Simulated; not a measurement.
# CuI: one candidate of a structure search, part 2 of 2

Aim: relax a trial structure of CuI and see where it ends.

DFT PBE, scalar-relativistic, plane waves, PAW.

## 4. The same system, input altered

Contents of input.yaml:

```yaml
crystal:
  lattice:
    - [3.6535006242, 0.0, 0.0]
    - [0.0, 3.6535006242, 0.0]
    - [0.0, 0.0, 3.6507605873]
  atoms:
    - { symbol: Cu, position: [0.5, 0.5, 0.5] }
    - { symbol: I, position: [0.0, 0.0, 0.0] }
basis:
  ecutwfc: 420
kpoints:
  mp_grid: { grid: [16, 15, 13] }
hamiltonian:
  xc: pbe
scf:
  occupations: { method: gaussian, width: 0.1 }
  max_iter: 60
output:
  forces: true
  eigenvalues: true
  stress: true
```

Started as:

```sh
$ dft run input.yaml --threads 1 --pin off --max-ram 2048MiB --backend cpu --events-out ev --progress --plain --runs-dir out
```

What it wrote:

```text
Warning: crystal.symmetry: narrowed to the stabiliser of the k-point mesh — unitary ops 16 → 8; excluded 8 operations that carry a point of the 16×15×13 mesh (shift [0, 0, 0]) off the mesh (the run samples exactly the mesh kpoints.mp_grid names, as under crystal.symmetry.detect: false, and its converged state has the mesh's symmetry, not the crystal's; ε∞, the Born charges and the force constants of a linear response (`dielectric:` by the response, `phonons.method: dfpt`) are averaged over those of the crystal's operations that the state keeps within a tolerance, where `mesh_tensors`, `unaveraged_element` or `gamma_mean_max_change_ev_ang2` stands beside them; a row that `dielectric.field_direction` solves alone is averaged likewise, with nothing beside; a Γ-centred mesh of equal divisions is mapped onto itself by every operation and keeps the whole group, as does a half-shifted one under kpoints.further_shifts: images)
Warning: RAYON_NUM_THREADS=1 ignored (pool sized by the plan → 1); use --threads N
[... 9 set-up lines as earlier in the session ...]
Crystal: 2 atoms, lattice volume = 48.731 Å³
Basis set: ecut = 420 eV, 949 PW (Γ), exchange–correlation on 50×50×50 points (8 copies of the dense FFT grid, shifted against one another)
Bands: 22, of which v1, the nominal top of the filled ones, is band 18 counted from 1 (17 counted from 0)
Symmetry: 8 space group operations
k-points: 504 of 3120
[... 8 set-up lines as earlier in the session ...]
SCF iter   1: F=—  HF=-14136.945513 eV  |F-HF|=—  |Δ(HF+E_count)|=         —  Δρ=7.36e-3  dr2=1.50e-2  ethr=1.77e-3  ⟨swp⟩=5.2  Hψ=47916  notcnv=0
preconditioner: auto → Kerker (q_TF=auto, 2.594 Å⁻¹)  [metal: Δε(μ)=0.008 eV  Ē_g=8.337 eV  σ=0.100 eV  W_gap=0.04  n_scr=18 (ndim 8)  ℏωp=22.6 eV  f_vac=0.000  D(μ)=1.00/eV (n_scr^D=6)]
SCF iter   2: F=—  HF=-14136.943818 eV  |F-HF|=—  |Δ(HF+E_count)|=   1.70e-3  Δρ=3.28e-3  dr2=4.18e-3  ethr=4.17e-5  ⟨swp⟩=2.1  Hψ=20681  notcnv=0
SCF iter   3: F=—  HF=-14136.942358 eV  |F-HF|=—  |Δ(HF+E_count)|=   1.46e-3  Δρ=2.61e-3  dr2=2.18e-3  ethr=1.16e-5  ⟨swp⟩=2.2  Hψ=20149  notcnv=0
SCF iter   4: F=—  HF=-14136.941950 eV  |F-HF|=—  |Δ(HF+E_count)|=   4.08e-4  Δρ=8.77e-4  dr2=3.20e-4  ethr=6.06e-6  ⟨swp⟩=1.1  Hψ=11139  notcnv=0
SCF iter   5: F=—  HF=-14136.941894 eV  |F-HF|=—  |Δ(HF+E_count)|=   5.66e-5  Δρ=1.19e-4  dr2=1.17e-5  ethr=8.90e-7  ⟨swp⟩=2.0  Hψ=14626  notcnv=0
SCF iter   6: F=—  HF=-14136.941886 eV  |F-HF|=—  |Δ(HF+E_count)|=   8.05e-6  Δρ=3.50e-5  dr2=9.30e-7  ethr=3.26e-8  ⟨swp⟩=2.6  Hψ=17397  notcnv=0
SCF iter   7: F=—  HF=-14136.941886 eV  |F-HF|=—  |Δ(HF+E_count)|=   1.81e-7  Δρ=1.96e-5  dr2=1.23e-7  ethr=2.58e-9  ⟨swp⟩=2.0  Hψ=13785  notcnv=0
SCF iter   8: F=-14136.941886 eV  HF=-14136.941886 eV  |F-HF|=7.46e-11  |Δ(HF+E_count)|=   2.71e-8  Δρ=5.92e-6  dr2=1.18e-8  ethr=2.78e-10  ⟨swp⟩=5.3  Hψ=47536  notcnv=0
SCF 1 converged in 8 iterations: F = -14136.941886 eV  dr2 = 1.18e-8
SCF converged after 8 iterations
Free energy (F): -14136.941886 eV
Harris-Foulkes:  -14136.941886 eV  (|F-HF|=7.46e-11)
Internal energy: -14136.936509 eV  (E = F + TS)
E sigma→0 (E₀):  -14136.939198 eV
Entropy (-TS):   -0.005377 eV (-2.688 meV/atom)
Fermi energy:    9.881863 eV
--- Per-component energies (eV) ---
  E_band       = -789.406617
  E_kinetic    = 488.958660
  E_local      = -6698.218434  (includes V_loc(G=0)·N_el)
  E_nonlocal   = 318.759123
  E_hartree    = 3120.366526
  E_xc         = -214.047326
  E_vxc        = -239.319395  (∫ρ·V_xc dr)
  E_paw        = -6496.302922  (= ΣΔE_a)
  E_vpaw       = -900.329525  (= ΣTr[D̂ρ^β])
  E_aug_tail   = 0.000297  (compensation charges beyond the density's cutoff)
  E_ewald      = -4656.452433
  E_smearing   = -0.005377  (= −TS)
  E_closure    = 0.000000  (closes the sum)
  Σ components = -14136.941886   (vs F -14136.941886, Δ=0.00e0)
--- Forces (eV/Å), atoms counted from 1 ---
  atom   1  Cu    -0.00000000     0.00000000     0.00000000
  atom   2  I     -0.00000000     0.00000000     0.00000000
  max |Σ_I F_I| component: 2.84e-29 eV/Å
--- Stress (GPa, compression-positive) ---
        0.045943       0.000000       0.000000
        0.000000       0.027408       0.000000
        0.000000       0.000000       0.017100
  P = ⅓ Tr σ = 0.0302 GPa (0.302 kbar)
--- Band table (eV; the first three rows and the last of 504) ---
  k-point 0: bands = ["-101.4220", "-58.8480", "-58.8474", "-58.8471", "-35.2018", "-35.2009", "-35.1935", "-35.1934", "-35.1928", "-3.8890", "7.9561", "7.9567", "8.3591", "8.3592", "8.3690", "8.3700", "8.3700", "8.3701", "9.5525", "15.4467", "15.4507", "20.0880"]
  k-point 1: bands = ["-101.4220", "-58.8480", "-58.8474", "-58.8471", "-35.2015", "-35.2008", "-35.1936", "-35.1934", "-35.1928", "-3.8529", "7.5707", "7.9623", "8.1546", "8.1546", "8.1616", "8.3709", "8.6152", "8.6152", "10.0469", "15.4823", "15.7115", "19.7711"]
  k-point 2: bands = ["-101.4220", "-58.8480", "-58.8474", "-58.8471", "-35.2009", "-35.2006", "-35.1938", "-35.1936", "-35.1928", "-3.7491", "6.6015", "7.9780", "7.9844", "7.9845", "8.1921", "8.3736", "8.9028", "8.9028", "10.7320", "15.5877", "16.3388", "19.0109"]
  k-point 503: bands = ["-101.4220", "-58.8483", "-58.8478", "-58.8475", "-35.1958", "-35.1956", "-35.1951", "-35.1938", "-35.1929", "-1.9080", "5.7152", "5.7448", "5.7547", "8.5100", "8.5164", "9.1417", "9.1426", "9.2012", "11.3234", "11.7720", "11.8538", "12.4537"]
```

It took 20 s on 1 thread of Intel Xeon Platinum 8375C at 2.90GHz (Ice Lake), shared host; peak memory 0.7 GiB.

## 5. A look at that input

The program finished normally, with warnings (symmetry narrowed by mesh). Its log warns: «crystal.symmetry: narrowed to the stabiliser of the k-point mesh — unitary ops 16 → 8; excluded 8 operations that carry a point of the 16×15×13 mesh (shift [0, 0 ...»

The suspect setting: kpoints.mp_grid.grid is [16, 15, 13]. What could go wrong: uneven k-mesh. No harm here: the energy lies within 1 meV an atom of the sound run's.

To undo it: set kpoints.mp_grid.grid to [16, 16, 12].

| run | ending | energy change | pressure (GPa) | gap (eV) | force (eV/Å) | cycles | time |
| --- | --- | --- | --- | --- | --- | --- | --- |
| step 3 | converged | 0 | 0.0 | 0.00 | 0.00 | - | 2.8 min |
| altered | converged | 0.0 meV/atom | 0.0 | 0.00 | 0.00 | 8 | 20 s |

Changing the k-point mesh hardly moves the energy: 0.0 meV/atom.

## 6. Second relaxation, mesh chosen anew

Contents of input.yaml:

```yaml
crystal:
  lattice:
    - [3.6535006242, 0.0, 0.0]
    - [0.0, 3.6535006242, 0.0]
    - [0.0, 0.0, 3.6507605873]
  atoms:
    - { symbol: Cu, position: [0.5, 0.5, 0.5] }
    - { symbol: I, position: [0.0, 0.0, 0.0] }
basis:
  ecutwfc: 420
kpoints:
  mp_grid: { grid: [16, 16, 16] }
hamiltonian:
  xc: pbe
scf:
  occupations: { method: gaussian, width: 0.1 }
output:
  forces: true
  stress: true
  eigenvalues: true
relax:
  adjacent_minimum: "off"
  f_tol: 0.01
  max_steps: 80
  cell: { stress_tol: 0.05 }
```

Started as:

```sh
$ dft run input.yaml --threads 1 --pin off --max-ram 2048MiB --backend cpu --events-out ev --progress --plain --runs-dir out
```

What it wrote:

```text
Warning: RAYON_NUM_THREADS=1 ignored (pool sized by the plan → 1); use --threads N
[... 9 set-up lines as earlier in the session ...]
Crystal: 2 atoms, lattice volume = 48.731 Å³
Basis set: ecut = 420 eV, 949 PW (Γ), exchange–correlation on 50×50×50 points (8 copies of the dense FFT grid, shifted against one another)
Bands: 22, of which v1, the nominal top of the filled ones, is band 18 counted from 1 (17 counted from 0)
[... 1 set-up line as earlier in the session ...]
Space group: P4/mmm (ITA 123), of the structure as read, at distance tolerance 3.7e-5 Å
k-points: 405 of 4096
[... 8 set-up lines as earlier in the session ...]
SCF iter   1: F=—  HF=-14136.945396 eV  |F-HF|=—  |Δ(HF+E_count)|=         —  Δρ=7.29e-3  dr2=1.46e-2  ethr=1.77e-3  ⟨swp⟩=5.3  Hψ=38713  notcnv=0
preconditioner: auto → Kerker (q_TF=auto, 2.594 Å⁻¹)  [metal: Δε(μ)=0.020 eV  Ē_g=8.335 eV  σ=0.100 eV  W_gap=0.11  n_scr=18 (ndim 8)  ℏωp=22.6 eV  f_vac=0.000  D(μ)=1.06/eV (n_scr^D=6)]
SCF iter   2: F=—  HF=-14136.943743 eV  |F-HF|=—  |Δ(HF+E_count)|=   1.65e-3  Δρ=3.27e-3  dr2=4.06e-3  ethr=4.07e-5  ⟨swp⟩=2.1  Hψ=16716  notcnv=0
SCF iter   3: F=—  HF=-14136.942304 eV  |F-HF|=—  |Δ(HF+E_count)|=   1.44e-3  Δρ=2.55e-3  dr2=2.08e-3  ethr=1.13e-5  ⟨swp⟩=2.1  Hψ=16202  notcnv=0
SCF iter   4: F=—  HF=-14136.941915 eV  |F-HF|=—  |Δ(HF+E_count)|=   3.89e-4  Δρ=8.31e-4  dr2=2.89e-4  ethr=5.77e-6  ⟨swp⟩=1.1  Hψ=8967  notcnv=0
SCF iter   5: F=—  HF=-14136.941865 eV  |F-HF|=—  |Δ(HF+E_count)|=   4.99e-5  Δρ=1.19e-4  dr2=1.11e-5  ethr=8.03e-7  ⟨swp⟩=2.0  Hψ=11809  notcnv=0
SCF iter   6: F=—  HF=-14136.941857 eV  |F-HF|=—  |Δ(HF+E_count)|=   7.78e-6  Δρ=3.33e-5  dr2=8.74e-7  ethr=3.07e-8  ⟨swp⟩=2.6  Hψ=13978  notcnv=0
SCF iter   7: F=—  HF=-14136.941857 eV  |F-HF|=—  |Δ(HF+E_count)|=   1.61e-7  Δρ=1.86e-5  dr2=1.11e-7  ethr=2.43e-9  ⟨swp⟩=2.0  Hψ=11090  notcnv=0
SCF iter   8: F=-14136.941857 eV  HF=-14136.941857 eV  |F-HF|=4.71e-10  |Δ(HF+E_count)|=   2.71e-8  Δρ=6.01e-6  dr2=1.22e-8  ethr=2.78e-10  ⟨swp⟩=5.3  Hψ=38003  notcnv=0
SCF 1 converged in 8 iterations: F = -14136.941857 eV  dr2 = 1.22e-8
relax step   1: F+E_penalty+E_count = -14136.94185708 eV  Δ(F+E_penalty+E_count) = +0.000e0 eV  max|allowed force component| = 2.777e-28 eV/Å  Δτ_max = 0.0000 Å  P = +0.012 GPa  Ω = 48.731 Å³  (8 SCF iters, dr2 threshold 1.00e-7 eV, accepted)
[... 1 set-up line as earlier in the session ...]
Initial wavefunctions: pseudopotential atomic-orbital guess (no wavefunctions were taken with the density)
iter 1 solved again at ethr=6.53e-8 eV; its pass at ethr=3.10e-3 eV (dr2=2.35e-5 eV) is discarded
SCF iter   1: F=—  HF=-14136.941861 eV  |F-HF|=—  |Δ(HF+E_count)|=         —  Δρ=6.05e-6  dr2=1.25e-8  ethr=6.53e-8  ⟨swp⟩=3.4  Hψ=64679  notcnv=0
preconditioner: auto → Kerker (q_TF=auto, 2.594 Å⁻¹)  [metal: Δε(μ)=0.005 eV  Ē_g=8.289 eV  σ=0.100 eV  W_gap=0.03  n_scr=18 (ndim 8)  ℏωp=22.6 eV  f_vac=0.000  D(μ)=1.11/eV (n_scr^D=6)]
SCF iter   2: F=—  HF=-14136.941857 eV  |F-HF|=—  |Δ(HF+E_count)|=   3.58e-6  Δρ=2.12e-6  dr2=2.32e-9  ethr=3.47e-11  ⟨swp⟩=2.2  Hψ=16506  notcnv=0
SCF iter   3: F=—  HF=-14136.941857 eV  |F-HF|=—  |Δ(HF+E_count)|=   1.85e-9  Δρ=4.54e-6  dr2=6.95e-9  ethr=6.45e-12  ⟨swp⟩=2.0  Hψ=16227  notcnv=0
SCF iter   4: F=—  HF=-14136.941857 eV  |F-HF|=—  |Δ(HF+E_count)|=  8.59e-10  Δρ=9.24e-7  dr2=2.61e-10  ethr=6.45e-12  ⟨swp⟩=2.1  Hψ=13496  notcnv=0
SCF iter   5: F=—  HF=-14136.941857 eV  |F-HF|=—  |Δ(HF+E_count)|=  1.98e-10  Δρ=5.39e-7  dr2=1.03e-10  ethr=1.00e-12  ⟨swp⟩=2.0  Hψ=11114  notcnv=0
SCF iter   6: F=-14136.941857 eV  HF=-14136.941857 eV  |F-HF|=7.28e-12  |Δ(HF+E_count)|=  3.27e-11  Δρ=1.78e-7  dr2=8.13e-12  ethr=1.00e-12  ⟨swp⟩=6.3  Hψ=47580  notcnv=0
SCF 2 converged in 6 iterations: F = -14136.941857 eV  dr2 = 8.13e-12
relax step   2: F+E_penalty+E_count = -14136.94185709 eV  Δ(F+E_penalty+E_count) = -3.876e-9 eV  max|allowed force component| = 2.027e-28 eV/Å  Δτ_max = 0.0000 Å  P = +0.013 GPa  Ω = 48.731 Å³  stress off target by 3.76e-2 GPa  SCF on the basis re-selected at this cell (its energy is not comparable with the rows above)  (6 SCF iters)
basis re-selected at this cell: Δ(F+E_penalty+E_count) = -3.876e-9 eV, ΔP = +0.000 GPa vs the last step (what re-selecting the basis moved, of the pressure what is left beyond the Pulay correction that the steps carried, after the strain that the cell walked since its last selection, with what the two solves' SCF thresholds leave and, on support functions, any second-order correction that the steps lacked; it is no measure of the basis error at this ecutwfc). This SCF's stress stands 3.76e-2 GPa from its target on what of the cell is left free (relax.cell.stress_tol is 5.00e-2 GPa) and its largest allowed force component is 2.03e-28 eV/Å (relax.f_tol is 1.00e-2 eV/Å): within both
SCF converged after 6 iterations
Free energy (F): -14136.941857 eV
Harris-Foulkes:  -14136.941857 eV  (|F-HF|=7.28e-12)
Internal energy: -14136.936291 eV  (E = F + TS)
E sigma→0 (E₀):  -14136.939074 eV
Entropy (-TS):   -0.005566 eV (-2.783 meV/atom)
Fermi energy:    9.875897 eV
--- Per-component energies (eV) ---
  E_band       = -789.445564
  E_kinetic    = 488.949655
  E_local      = -6698.143671  (includes V_loc(G=0)·N_el)
  E_nonlocal   = 318.721238
  E_hartree    = 3120.305146
  E_xc         = -214.048048
  E_vxc        = -239.320436  (∫ρ·V_xc dr)
  E_paw        = -6496.268475  (= ΣΔE_a)
  E_vpaw       = -900.262962  (= ΣTr[D̂ρ^β])
  E_aug_tail   = 0.000297  (compensation charges beyond the density's cutoff)
  E_ewald      = -4656.452433
  E_smearing   = -0.005566  (= −TS)
  E_closure    = -0.000000  (closes the sum)
  Σ components = -14136.941857   (vs F -14136.941857, Δ=0.00e0)
--- Forces (eV/Å), atoms counted from 1 ---
  atom   1  Cu     0.00000000     0.00000000     0.00000000
  atom   2  I     -0.00000000     0.00000000     0.00000000
  max |Σ_I F_I| component: 4.02e-28 eV/Å
--- Stress (GPa, compression-positive) ---
       -0.000033       0.000000       0.000000
        0.000000      -0.000033       0.000000
        0.000000       0.000000       0.037626
  P = ⅓ Tr σ = 0.0125 GPa (0.125 kbar)
--- Band table (eV; the first three rows and the last of 405) ---
  k-point 0: bands = ["-101.4220", "-58.8477", "-58.8473", "-58.8473", "-35.2046", "-35.2044", "-35.1965", "-35.1965", "-35.1964", "-3.8906", "7.9566", "7.9570", "8.3577", "8.3577", "8.3680", "8.3701", "8.3704", "8.3704", "9.5525", "15.4460", "15.4505", "20.0879"]
  k-point 1: bands = ["-101.4220", "-58.8477", "-58.8473", "-58.8473", "-35.2044", "-35.2044", "-35.1965", "-35.1965", "-35.1964", "-3.8667", "7.7170", "7.9607", "8.1789", "8.1903", "8.1903", "8.3707", "8.5646", "8.5646", "9.9156", "15.4695", "15.6249", "19.8742"]
  k-point 2: bands = ["-101.4220", "-58.8478", "-58.8473", "-58.8473", "-35.2044", "-35.2038", "-35.1966", "-35.1966", "-35.1964", "-3.7968", "6.9790", "7.9714", "8.0432", "8.0432", "8.1687", "8.3725", "8.7904", "8.7904", "10.4846", "15.5395", "16.0890", "19.3260"]
  k-point 404: bands = ["-101.4221", "-58.8481", "-58.8477", "-58.8477", "-35.1988", "-35.1988", "-35.1986", "-35.1966", "-35.1965", "-1.8912", "5.7218", "5.7257", "5.7257", "8.5204", "8.5206", "9.1983", "9.2001", "9.2001", "11.7314", "11.7320", "11.7320", "11.8915"]
--- Relaxed structure (1 steps of the walk, 1 accepted, 1 SCFs on fresh bases) ---
  F+E_penalty+E_count = -14136.94185709 eV   max|allowed force component| = 2.027e-28 eV/Å   (the final SCF, on the basis selected at the relaxed cell)
  cell:  # Å, volume = 48.7306 Å³
    - [3.6535006242, 0.0, 0.0]
    - [0.0, 3.6535006242, 0.0]
    - [0.0, 0.0, 3.6507605873]
  atoms:
    - { symbol: Cu, position: [0.49999999999999994, 0.49999999999999994, 0.49999999999999994] }
    - { symbol: I, position: [0.0, 0.0, 0.0] }
```

Wall time 38 s (1 thread of Intel Xeon Platinum 8375C at 2.90GHz (Ice Lake), shared host); peak memory 0.68 GiB.

Step by step:

| step | E - E(step 1) (eV/cell) | largest force component (eV/Å) | pressure (GPa) | volume (Å³) |
| --- | --- | --- | --- | --- |
| 1 | 0.0000 | 0.0000 | 0.01 | 48.73 |
| 2 | 0.0000 | 0.0000 | 0.01 | 48.73 |

Step 1 is the start. Step 2 repeats the geometry before it on a plane-wave basis chosen anew for that cell, so its energy need not be comparable with the rows above.

|  | before | after | change |
| --- | --- | --- | --- |
| a (Å) | 3.654 | 3.654 | 0.0 % |
| b (Å) | 3.654 | 3.654 | 0.0 % |
| c (Å) | 3.651 | 3.651 | 0.0 % |
| volume (Å³/atom) | 24.37 | 24.37 | 0.0 % |
| shortest distance (Å) | 3.163 | 3.163 | 0.0 % |
| space group (0.01 Å) | Pm-3m | Pm-3m | same |

## 7. Changing settings: occupations.method fermi_dirac, occupations.width 0.05

Changes to input.yaml since step 6:

```diff
@@ -15,11 +15,6 @@
 scf:
-  occupations: { method: gaussian, width: 0.1 }
+  occupations: { method: fermi_dirac, width: 0.05 }
 output:
   forces: true
+  eigenvalues: true
   stress: true
-  eigenvalues: true
-relax:
-  adjacent_minimum: "off"
-  f_tol: 0.01
-  max_steps: 80
-  cell: { stress_tol: 0.05 }
```

Started as:

```sh
$ dft run input.yaml --threads 1 --pin off --max-ram 2048MiB --backend cpu --events-out ev --progress --plain --runs-dir out
```

What it wrote:

```text
Warning: RAYON_NUM_THREADS=1 ignored (pool sized by the plan → 1); use --threads N
[... 9 set-up lines as earlier in the session ...]
Crystal: 2 atoms, lattice volume = 48.731 Å³
Basis set: ecut = 420 eV, 949 PW (Γ), exchange–correlation on 50×50×50 points (8 copies of the dense FFT grid, shifted against one another)
Bands: 22, of which v1, the nominal top of the filled ones, is band 18 counted from 1 (17 counted from 0)
[... 2 set-up lines as earlier in the session ...]
k-points: 405 of 4096
[... 8 set-up lines as earlier in the session ...]
SCF iter   1: F=—  HF=-14136.947195 eV  |F-HF|=—  |Δ(HF+E_count)|=         —  Δρ=7.24e-3  dr2=1.44e-2  ethr=1.77e-3  ⟨swp⟩=5.6  Hψ=40636  notcnv=0
preconditioner: auto → Kerker (q_TF=auto, 2.594 Å⁻¹)  [metal: Δε(μ)=0.004 eV  Ē_g=8.339 eV  σ=0.050 eV  W_gap=0.02  n_scr=18 (ndim 8)  ℏωp=22.6 eV  f_vac=0.000  D(μ)=1.03/eV (n_scr^D=6)]
SCF iter   2: F=—  HF=-14136.945591 eV  |F-HF|=—  |Δ(HF+E_count)|=   1.60e-3  Δρ=3.29e-3  dr2=3.96e-3  ethr=3.99e-5  ⟨swp⟩=2.1  Hψ=17341  notcnv=0
SCF iter   3: F=—  HF=-14136.944155 eV  |F-HF|=—  |Δ(HF+E_count)|=   1.44e-3  Δρ=2.50e-3  dr2=1.98e-3  ethr=1.10e-5  ⟨swp⟩=2.1  Hψ=17673  notcnv=0
SCF iter   4: F=—  HF=-14136.943782 eV  |F-HF|=—  |Δ(HF+E_count)|=   3.73e-4  Δρ=7.78e-4  dr2=2.55e-4  ethr=5.49e-6  ⟨swp⟩=1.2  Hψ=8999  notcnv=0
SCF iter   5: F=—  HF=-14136.943740 eV  |F-HF|=—  |Δ(HF+E_count)|=   4.20e-5  Δρ=1.22e-4  dr2=1.06e-5  ethr=7.09e-7  ⟨swp⟩=2.0  Hψ=11889  notcnv=0
SCF iter   6: F=—  HF=-14136.943733 eV  |F-HF|=—  |Δ(HF+E_count)|=   6.54e-6  Δρ=3.16e-5  dr2=8.13e-7  ethr=2.94e-8  ⟨swp⟩=2.7  Hψ=13833  notcnv=0
SCF iter   7: F=-14136.943734 eV  HF=-14136.943734 eV  |F-HF|=1.37e-8  |Δ(HF+E_count)|=   1.41e-7  Δρ=1.74e-5  dr2=9.87e-8  ethr=2.78e-10  ⟨swp⟩=4.8  Hψ=41756  notcnv=0
SCF 1 converged in 7 iterations: F = -14136.943734 eV  dr2 = 9.87e-8
SCF converged after 7 iterations
Free energy (F): -14136.943734 eV
Harris-Foulkes:  -14136.943734 eV  (|F-HF|=1.37e-8)
Internal energy: -14136.934494 eV  (E = F + TS)
E sigma→0 (E₀):  -14136.939114 eV
Entropy (-TS):   -0.009240 eV (-4.620 meV/atom)
Fermi energy:    9.885497 eV
--- Per-component energies (eV) ---
  E_band       = -789.472143
  E_kinetic    = 488.942378
  E_local      = -6698.079242  (includes V_loc(G=0)·N_el)
  E_nonlocal   = 318.684836
  E_hartree    = 3120.252549
  E_xc         = -214.048681
  E_vxc        = -239.321324  (∫ρ·V_xc dr)
  E_paw        = -6496.234199  (= ΣΔE_a)
  E_vpaw       = -900.192390  (= ΣTr[D̂ρ^β])
  E_aug_tail   = 0.000297  (compensation charges beyond the density's cutoff)
  E_ewald      = -4656.452433
  E_smearing   = -0.009240  (= −TS)
  E_closure    = 0.000000  (closes the sum)
  Σ components = -14136.943734   (vs F -14136.943734, Δ=0.00e0)
--- Forces (eV/Å), atoms counted from 1 ---
  atom   1  Cu     0.00000000     0.00000000     0.00000000
  atom   2  I      0.00000000     0.00000000     0.00000000
  max |Σ_I F_I| component: 1.89e-28 eV/Å
--- Stress (GPa, compression-positive) ---
       -0.012967       0.000000       0.000000
        0.000000      -0.012967       0.000000
        0.000000       0.000000       0.025343
  P = ⅓ Tr σ = -0.0002 GPa (-0.002 kbar)
--- Band table (eV; the first three rows and the last of 405) ---
  k-point 0: bands = ["-101.4212", "-58.8468", "-58.8465", "-58.8465", "-35.2080", "-35.2078", "-35.1998", "-35.1998", "-35.1997", "-3.8925", "7.9577", "7.9580", "8.3561", "8.3561", "8.3665", "8.3711", "8.3714", "8.3714", "9.5527", "15.4455", "15.4500", "20.0879"]
  k-point 1: bands = ["-101.4212", "-58.8469", "-58.8465", "-58.8465", "-35.2078", "-35.2078", "-35.1999", "-35.1999", "-35.1997", "-3.8686", "7.7168", "7.9618", "8.1789", "8.1901", "8.1901", "8.3718", "8.5643", "8.5643", "9.9155", "15.4690", "15.6243", "19.8742"]
  k-point 2: bands = ["-101.4213", "-58.8469", "-58.8465", "-58.8465", "-35.2078", "-35.2072", "-35.2000", "-35.2000", "-35.1997", "-3.7988", "6.9782", "7.9725", "8.0432", "8.0432", "8.1695", "8.3736", "8.7899", "8.7899", "10.4844", "15.5389", "16.0884", "19.3259"]
  k-point 404: bands = ["-101.4213", "-58.8472", "-58.8468", "-58.8468", "-35.2021", "-35.2021", "-35.2020", "-35.1999", "-35.1999", "-1.8936", "5.7209", "5.7249", "5.7249", "8.5215", "8.5217", "9.1987", "9.2005", "9.2005", "11.7316", "11.7322", "11.7322", "11.8925"]
```

Run time: 15 s. Hardware: 1 thread of Intel Xeon Platinum 8375C at 2.90GHz (Ice Lake), shared host; peak memory 0.65 GiB.

| run | ending | energy change | pressure (GPa) | gap (eV) | force (eV/Å) | cycles | time |
| --- | --- | --- | --- | --- | --- | --- | --- |
| step 6 | converged | 0 | 0.0 | 0.00 | 0.00 | - | 38 s |
| variant | converged | 0.0 meV/atom (σ→0) | 0.0 | 0.00 | 0.00 | 7 | 15 s |

Changing the smearing leaves the energy as it was (0.0 meV/atom).

## 8. Results

What follows sums up all 2 parts. Changes of volume or cell count from the first structure of part 1.

| quantity | value |
| --- | --- |
| symmetry at the end (tolerance 0.05 Å) | space group Pm-3m (No. 221) |
| conventional cell | a = 3.653 Å, b = 3.653 Å, c = 3.653 Å, α = 90.00°, β = 90.00°, γ = 90.00° |
| volume | 24.37 Å³/atom |
| energy over the elements | +0.57 eV/atom |
| gap on the mesh | none (metal) |

The symmetry goes from space group P4/mmm (No. 123) to space group Pm-3m (No. 221) (read at 0.05 Å; 0.001 Å gives P4/mmm (No. 123)), and the volume per atom shrinks by 10.8 % from the first guess. The formation energy is positive, so the separate elements lie lower. No finished test with a distortion of lower symmetry is shown, so the end may be a saddle point. The runs treat I without spin-orbit coupling. Other magnetic orders were not searched.
